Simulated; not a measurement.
**WH (quartet): PBE, BLYP, r2SCAN, B97M-V, PBE0, B3LYP over vertical spin and charge gaps, def2-QZVPP**

Aim: run WH (quartet) with these functionals over vertical spin and charge gaps, and hold them against the top wave-function level at the same points.

The runs use an electronic-structure code, Gaussian basis; def2-QZVPP, all electrons in the functionals.

Plan: PBE, BLYP, r2SCAN, B97M-V, PBE0, B3LYP, at charge 0, quartet; charge 0, doublet; charge 0, sextet; charge 1, triplet; charge 1, quintet.

3 further runs of the same task are left out: 1 for a known fault of the program, 2 set aside as unsound or not needed.

### Step 1. The system

The geometry is a PBE0/def2-TZVP stationary point (not a proven minimum). No spin-orbit coupling is included. Elements past krypton take def2 core potentials.

2 atoms, charge 0, spin multiplicity 4.

Atoms are counted from 1 here; the program's logs count them from 0.

Bond lengths: W1–H2 1.690 Å.

No dispersion term is added; B97M-V holds VV10 nonlocal correlation. B3LYP takes the VWN-RPA correlation.

The geometry shown and the zero of energy belong to the point charge 0, quartet. The yardstick, UCCSD(T), and other wave-function levels (R restricted, U unrestricted, valence and pair active spaces) come from earlier runs.

### Step 2. PBE, charge 0, quartet

Input file in.yaml:

```yaml
crystal:
  periodic: [false, false, false]
  atoms:
    - {symbol: W, position_ang: [0.000000, 0.000000, 0.000000]}
    - {symbol: H, position_ang: [0.000000, 0.000000, 1.689971]}
basis:
  gaussian: {orbitals: "def2-QZVPP.json"}
magnetization: {spin_polarized: true, initial_magnetization: 3}
hamiltonian: {xc: {name: PBE}}
output: {orbitals: {seedname: orbitals}}
```

Command:

```
dft run in.yaml --threads 2 --pin off --events-out ev --progress --plain --max-ram 24576MiB --backend cuda --devices 0, --max-vram 18GiB
```

Log, shortened:

```text
Functional definition: PBE
  name "PBE"
  cite "Perdew, Burke & Ernzerhof, Phys. Rev. Lett. 77, 3865 (1996) doi:10.1103/PhysRevLett.77.3865"
  parent pbe
[...]
485 factors; their error is unknown
[...]
mean field -1838.08517280 eV, -67.5483842014 hartree, gradient 5.9e-6 eV, S^2 4.495864; 13 other end points of the search recorded, 0 dependent functions left out
reference -1838.08520993 eV, -67.5483855660 hartree; 9, 6 occupied and 102, 105 virtual orbitals, 485 factors
Total energy: -1838.08520993 eV, -67.5483855660 hartree
```

It took 29 s on 1 × H100 (card shared with other runs) with 2 threads of AMD EPYC 7R13, shared host; peak host memory 0.79 GiB.

From the report: ⟨S²⟩ of the determinant 4.496 (pure quartet: 3.75). The determinant is far from a pure spin state, so its energy mixes those of several spin states (harmless only where they are near-degenerate, as at dissociation).

### Step 3. PBE, charge 0, doublet

Edit in.yaml of step 2 so:

```diff
@@ -7,3 +7,3 @@
   gaussian: {orbitals: "def2-QZVPP.json"}
-magnetization: {spin_polarized: true, initial_magnetization: 3}
+magnetization: {spin_polarized: true, initial_magnetization: 1}
 hamiltonian: {xc: {name: PBE}}
```

The command is unchanged.

Log, shortened:

```text
Functional definition: PBE
  name "PBE"
  cite "Perdew, Burke & Ernzerhof, Phys. Rev. Lett. 77, 3865 (1996) doi:10.1103/PhysRevLett.77.3865"
  parent pbe
[...]
485 factors; their error is unknown
[...]
mean field -1837.61166008 eV, -67.5309829302 hartree, gradient 2.1e-6 eV, S^2 2.527796; 9 other end points of the search recorded, 0 dependent functions left out
reference -1837.61169689 eV, -67.5309842829 hartree; 8, 7 occupied and 103, 104 virtual orbitals, 485 factors
Total energy: -1837.61169689 eV, -67.5309842829 hartree
```

Run time: 16 s. Hardware: 1 × H100 (card shared with other runs) with 2 threads of AMD EPYC 7R13, shared host; peak host memory 0.78 GiB.

From the report: ⟨S²⟩ of the determinant 2.528 (pure doublet: 0.75). The determinant is far from a pure spin state, so its energy mixes those of several spin states (harmless only where they are near-degenerate, as at dissociation).

From charge 0, quartet: +45.7 kJ/mol.

### Step 4. PBE, charge 0, sextet

Edit in.yaml of step 3 so:

```diff
@@ -7,3 +7,3 @@
   gaussian: {orbitals: "def2-QZVPP.json"}
-magnetization: {spin_polarized: true, initial_magnetization: 1}
+magnetization: {spin_polarized: true, initial_magnetization: 5}
 hamiltonian: {xc: {name: PBE}}
```

Same command.

Log, shortened:

```text
Functional definition: PBE
  name "PBE"
  cite "Perdew, Burke & Ernzerhof, Phys. Rev. Lett. 77, 3865 (1996) doi:10.1103/PhysRevLett.77.3865"
  parent pbe
[...]
485 factors; their error is unknown
[...]
mean field -1838.89478712 eV, -67.5781369789 hartree, gradient 1.7e-5 eV, S^2 8.764453; 0 other end points of the search recorded, 0 dependent functions left out
reference -1838.89482917 eV, -67.5781385245 hartree; 10, 5 occupied and 101, 106 virtual orbitals, 485 factors
Total energy: -1838.89482917 eV, -67.5781385245 hartree
```

It took 4 s on 1 × H100 (card shared with other runs) with 2 threads of AMD EPYC 7R13, shared host; peak host memory 0.77 GiB.

From the report: ⟨S²⟩ of the determinant 8.764 (pure sextet: 8.75).

From charge 0, quartet: -78.1 kJ/mol.

### Step 5. PBE, charge 1, triplet

Edit in.yaml of step 4 so:

```diff
@@ -7,3 +7,4 @@
   gaussian: {orbitals: "def2-QZVPP.json"}
-magnetization: {spin_polarized: true, initial_magnetization: 5}
+total_charge: 1
+magnetization: {spin_polarized: true, initial_magnetization: 2}
 hamiltonian: {xc: {name: PBE}}
```

Same command.

Log, shortened:

```text
Functional definition: PBE
  name "PBE"
  cite "Perdew, Burke & Ernzerhof, Phys. Rev. Lett. 77, 3865 (1996) doi:10.1103/PhysRevLett.77.3865"
  parent pbe
[...]
485 factors; their error is unknown
[...]
mean field -1829.72160187 eV, -67.2410286390 hartree, gradient 1.8e-6 eV, S^2 2.997308; 32 other end points of the search recorded, 0 dependent functions left out
reference -1829.72163493 eV, -67.2410298537 hartree; 8, 6 occupied and 103, 105 virtual orbitals, 485 factors
Total energy: -1829.72163493 eV, -67.2410298537 hartree
```

Wall time 12 s (1 × H100 (card shared with other runs) with 2 threads of AMD EPYC 7R13, shared host); peak host memory 0.79 GiB.

From the report: ⟨S²⟩ of the determinant 2.997 (pure triplet: 2.00). The determinant is far from a pure spin state, so its energy mixes those of several spin states (harmless only where they are near-degenerate, as at dissociation).

From charge 0, quartet: +807.0 kJ/mol.

### Step 6. PBE, charge 1, quintet

Edit in.yaml of step 5 so:

```diff
@@ -8,3 +8,3 @@
 total_charge: 1
-magnetization: {spin_polarized: true, initial_magnetization: 2}
+magnetization: {spin_polarized: true, initial_magnetization: 4}
 hamiltonian: {xc: {name: PBE}}
```

Same command.

Log, shortened:

```text
Functional definition: PBE
  name "PBE"
  cite "Perdew, Burke & Ernzerhof, Phys. Rev. Lett. 77, 3865 (1996) doi:10.1103/PhysRevLett.77.3865"
  parent pbe
[...]
485 factors; their error is unknown
[...]
mean field -1830.51083977 eV, -67.2700325968 hartree, gradient 2.3e-6 eV, S^2 6.014552; 15 other end points of the search recorded, 0 dependent functions left out
reference -1830.51087609 eV, -67.2700339316 hartree; 9, 5 occupied and 102, 106 virtual orbitals, 485 factors
Total energy: -1830.51087609 eV, -67.2700339316 hartree
```

Wall time 6.5 s (1 × H100 (card shared with other runs) with 2 threads of AMD EPYC 7R13, shared host); peak host memory 0.78 GiB.

From the report: ⟨S²⟩ of the determinant 6.015 (pure quintet: 6.00).

From charge 0, quartet: +730.8 kJ/mol.

### Step 7. BLYP, charge 0, quartet

Input file in.yaml:

```yaml
crystal:
  periodic: [false, false, false]
  atoms:
    - {symbol: W, position_ang: [0.000000, 0.000000, 0.000000]}
    - {symbol: H, position_ang: [0.000000, 0.000000, 1.689971]}
basis:
  gaussian: {orbitals: "def2-QZVPP.json"}
magnetization: {spin_polarized: true, initial_magnetization: 3}
hamiltonian: {xc: {name: BLYP}}
```

Same command.

Log, shortened:

```text
Functional definition: BLYP
  name "BLYP"
  cite "Becke, Phys. Rev. A 38, 3098 (1988) doi:10.1103/PhysRevA.38.3098"
  cite "Lee, Yang & Parr, Phys. Rev. B 37, 785 (1988) doi:10.1103/PhysRevB.37.785"
[...]
485 factors; their error is unknown
[...]
mean field -1836.85944127 eV, -67.5033393988 hartree, gradient 1.0e-6 eV, S^2 4.335826; 20 other end points of the search recorded, 0 dependent functions left out
reference -1836.85968242 eV, -67.5033482606 hartree; 9, 6 occupied and 102, 105 virtual orbitals, 485 factors
Total energy: -1836.85968242 eV, -67.5033482606 hartree
```

It took 32 s on 1 × H100 (card shared with other runs) with 2 threads of AMD EPYC 7R13, shared host; peak host memory 0.79 GiB.

From the report: ⟨S²⟩ of the determinant 4.336 (pure quartet: 3.75). The determinant is far from a pure spin state, so its energy mixes those of several spin states (harmless only where they are near-degenerate, as at dissociation).

### Step 8. BLYP, charge 0, doublet

Edit in.yaml of step 7 so:

```diff
@@ -7,3 +7,3 @@
   gaussian: {orbitals: "def2-QZVPP.json"}
-magnetization: {spin_polarized: true, initial_magnetization: 3}
+magnetization: {spin_polarized: true, initial_magnetization: 1}
 hamiltonian: {xc: {name: BLYP}}
```

Same command.

Log, shortened:

```text
Functional definition: BLYP
  name "BLYP"
  cite "Becke, Phys. Rev. A 38, 3098 (1988) doi:10.1103/PhysRevA.38.3098"
  cite "Lee, Yang & Parr, Phys. Rev. B 37, 785 (1988) doi:10.1103/PhysRevB.37.785"
[...]
485 factors; their error is unknown
[...]
mean field -1836.42431348 eV, -67.4873487473 hartree, gradient 9.7e-6 eV, S^2 2.441522; 8 other end points of the search recorded, 0 dependent functions left out
reference -1836.42455577 eV, -67.4873576512 hartree; 8, 7 occupied and 103, 104 virtual orbitals, 485 factors
Total energy: -1836.42455577 eV, -67.4873576512 hartree
```

Run time: 7 s. Hardware: 1 × H100 (card shared with other runs) with 2 threads of AMD EPYC 7R13, shared host; peak host memory 0.78 GiB.

From the report: ⟨S²⟩ of the determinant 2.442 (pure doublet: 0.75). The determinant is far from a pure spin state, so its energy mixes those of several spin states (harmless only where they are near-degenerate, as at dissociation).

From charge 0, quartet: +42.0 kJ/mol.

### Step 9. BLYP, charge 0, sextet

Edit in.yaml of step 8 so:

```diff
@@ -7,3 +7,3 @@
   gaussian: {orbitals: "def2-QZVPP.json"}
-magnetization: {spin_polarized: true, initial_magnetization: 1}
+magnetization: {spin_polarized: true, initial_magnetization: 5}
 hamiltonian: {xc: {name: BLYP}}
```

Launched as before.

Log, shortened:

```text
Functional definition: BLYP
  name "BLYP"
  cite "Becke, Phys. Rev. A 38, 3098 (1988) doi:10.1103/PhysRevA.38.3098"
  cite "Lee, Yang & Parr, Phys. Rev. B 37, 785 (1988) doi:10.1103/PhysRevB.37.785"
[...]
485 factors; their error is unknown
[...]
mean field -1837.33190846 eV, -67.5207022475 hartree, gradient 2.0e-5 eV, S^2 8.757986; 0 other end points of the search recorded, 0 dependent functions left out
reference -1837.33215625 eV, -67.5207113539 hartree; 10, 5 occupied and 101, 106 virtual orbitals, 485 factors
Total energy: -1837.33215625 eV, -67.5207113539 hartree
```

Wall time 4.1 s (1 × H100 (card shared with other runs) with 2 threads of AMD EPYC 7R13, shared host); peak host memory 0.78 GiB.

From the report: ⟨S²⟩ of the determinant 8.758 (pure sextet: 8.75).

From charge 0, quartet: -45.6 kJ/mol.

### Step 10. BLYP, charge 1, triplet

Edit in.yaml of step 9 so:

```diff
@@ -7,3 +7,4 @@
   gaussian: {orbitals: "def2-QZVPP.json"}
-magnetization: {spin_polarized: true, initial_magnetization: 5}
+total_charge: 1
+magnetization: {spin_polarized: true, initial_magnetization: 2}
 hamiltonian: {xc: {name: BLYP}}
```

Same command.

Log, shortened:

```text
Functional definition: BLYP
  name "BLYP"
  cite "Becke, Phys. Rev. A 38, 3098 (1988) doi:10.1103/PhysRevA.38.3098"
  cite "Lee, Yang & Parr, Phys. Rev. B 37, 785 (1988) doi:10.1103/PhysRevB.37.785"
[...]
485 factors; their error is unknown
[...]
mean field -1828.64335446 eV, -67.2014037775 hartree, gradient 3.6e-6 eV, S^2 2.983872; 32 other end points of the search recorded, 0 dependent functions left out
reference -1828.64359221 eV, -67.2014125144 hartree; 8, 6 occupied and 103, 105 virtual orbitals, 485 factors
Total energy: -1828.64359221 eV, -67.2014125144 hartree
```

Wall time 12 s (1 × H100 (card shared with other runs) with 2 threads of AMD EPYC 7R13, shared host); peak host memory 0.8 GiB.

From the report: ⟨S²⟩ of the determinant 2.984 (pure triplet: 2.00). The determinant is far from a pure spin state, so its energy mixes those of several spin states (harmless only where they are near-degenerate, as at dissociation).

From charge 0, quartet: +792.7 kJ/mol.

### Step 11. BLYP, charge 1, quintet

Edit in.yaml of step 10 so:

```diff
@@ -8,3 +8,3 @@
 total_charge: 1
-magnetization: {spin_polarized: true, initial_magnetization: 2}
+magnetization: {spin_polarized: true, initial_magnetization: 4}
 hamiltonian: {xc: {name: BLYP}}
```

Launched as before.

Log, shortened:

```text
Functional definition: BLYP
  name "BLYP"
  cite "Becke, Phys. Rev. A 38, 3098 (1988) doi:10.1103/PhysRevA.38.3098"
  cite "Lee, Yang & Parr, Phys. Rev. B 37, 785 (1988) doi:10.1103/PhysRevB.37.785"
[...]
485 factors; their error is unknown
[...]
mean field -1829.24822397 eV, -67.2236323220 hartree, gradient 3.5e-6 eV, S^2 6.009512; 15 other end points of the search recorded, 0 dependent functions left out
reference -1829.24846392 eV, -67.2236411397 hartree; 9, 5 occupied and 102, 106 virtual orbitals, 485 factors
Total energy: -1829.24846392 eV, -67.2236411397 hartree
```

Run time: 7.5 s. Hardware: 1 × H100 (card shared with other runs) with 2 threads of AMD EPYC 7R13, shared host; peak host memory 0.78 GiB.

From the report: ⟨S²⟩ of the determinant 6.010 (pure quintet: 6.00).

From charge 0, quartet: +734.4 kJ/mol.

### Step 12. r2SCAN, charge 0, quartet

Input file in.yaml:

```yaml
crystal:
  periodic: [false, false, false]
  atoms:
    - {symbol: W, position_ang: [0.000000, 0.000000, 0.000000]}
    - {symbol: H, position_ang: [0.000000, 0.000000, 1.689971]}
basis:
  gaussian: {orbitals: "def2-QZVPP.json"}
magnetization: {spin_polarized: true, initial_magnetization: 3}
hamiltonian: {xc: {name: r2SCAN}}
```

Launched as before.

Log, shortened:

```text
Functional definition: r2SCAN
  name "r2SCAN"
  cite "Furness, Kaplan, Ning, Perdew & Sun, J. Phys. Chem. Lett. 11, 8208 (2020) doi:10.1021/acs.jpclett.0c02405"
  cite "Furness, Kaplan, Ning, Perdew & Sun, J. Phys. Chem. Lett. 11, 9248 (2020) doi:10.1021/acs.jpclett.0c03077"
  parent r2scan
[...]
485 factors; their error is unknown
[...]
mean field -1838.34062962 eV, -67.5577720664 hartree, gradient 5.7e-6 eV, S^2 4.602660; 13 other end points of the search recorded, 0 dependent functions left out
reference -1838.34065100 eV, -67.5577728522 hartree; 9, 6 occupied and 102, 105 virtual orbitals, 485 factors
Total energy: -1838.34065100 eV, -67.5577728522 hartree
```

Run time: 22 s. Hardware: 1 × H100 (card shared with other runs) with 2 threads of AMD EPYC 7R13, shared host; peak host memory 0.81 GiB.

From the report: ⟨S²⟩ of the determinant 4.603 (pure quartet: 3.75). The determinant is far from a pure spin state, so its energy mixes those of several spin states (harmless only where they are near-degenerate, as at dissociation).

(Part 1 of 3 ends here.)
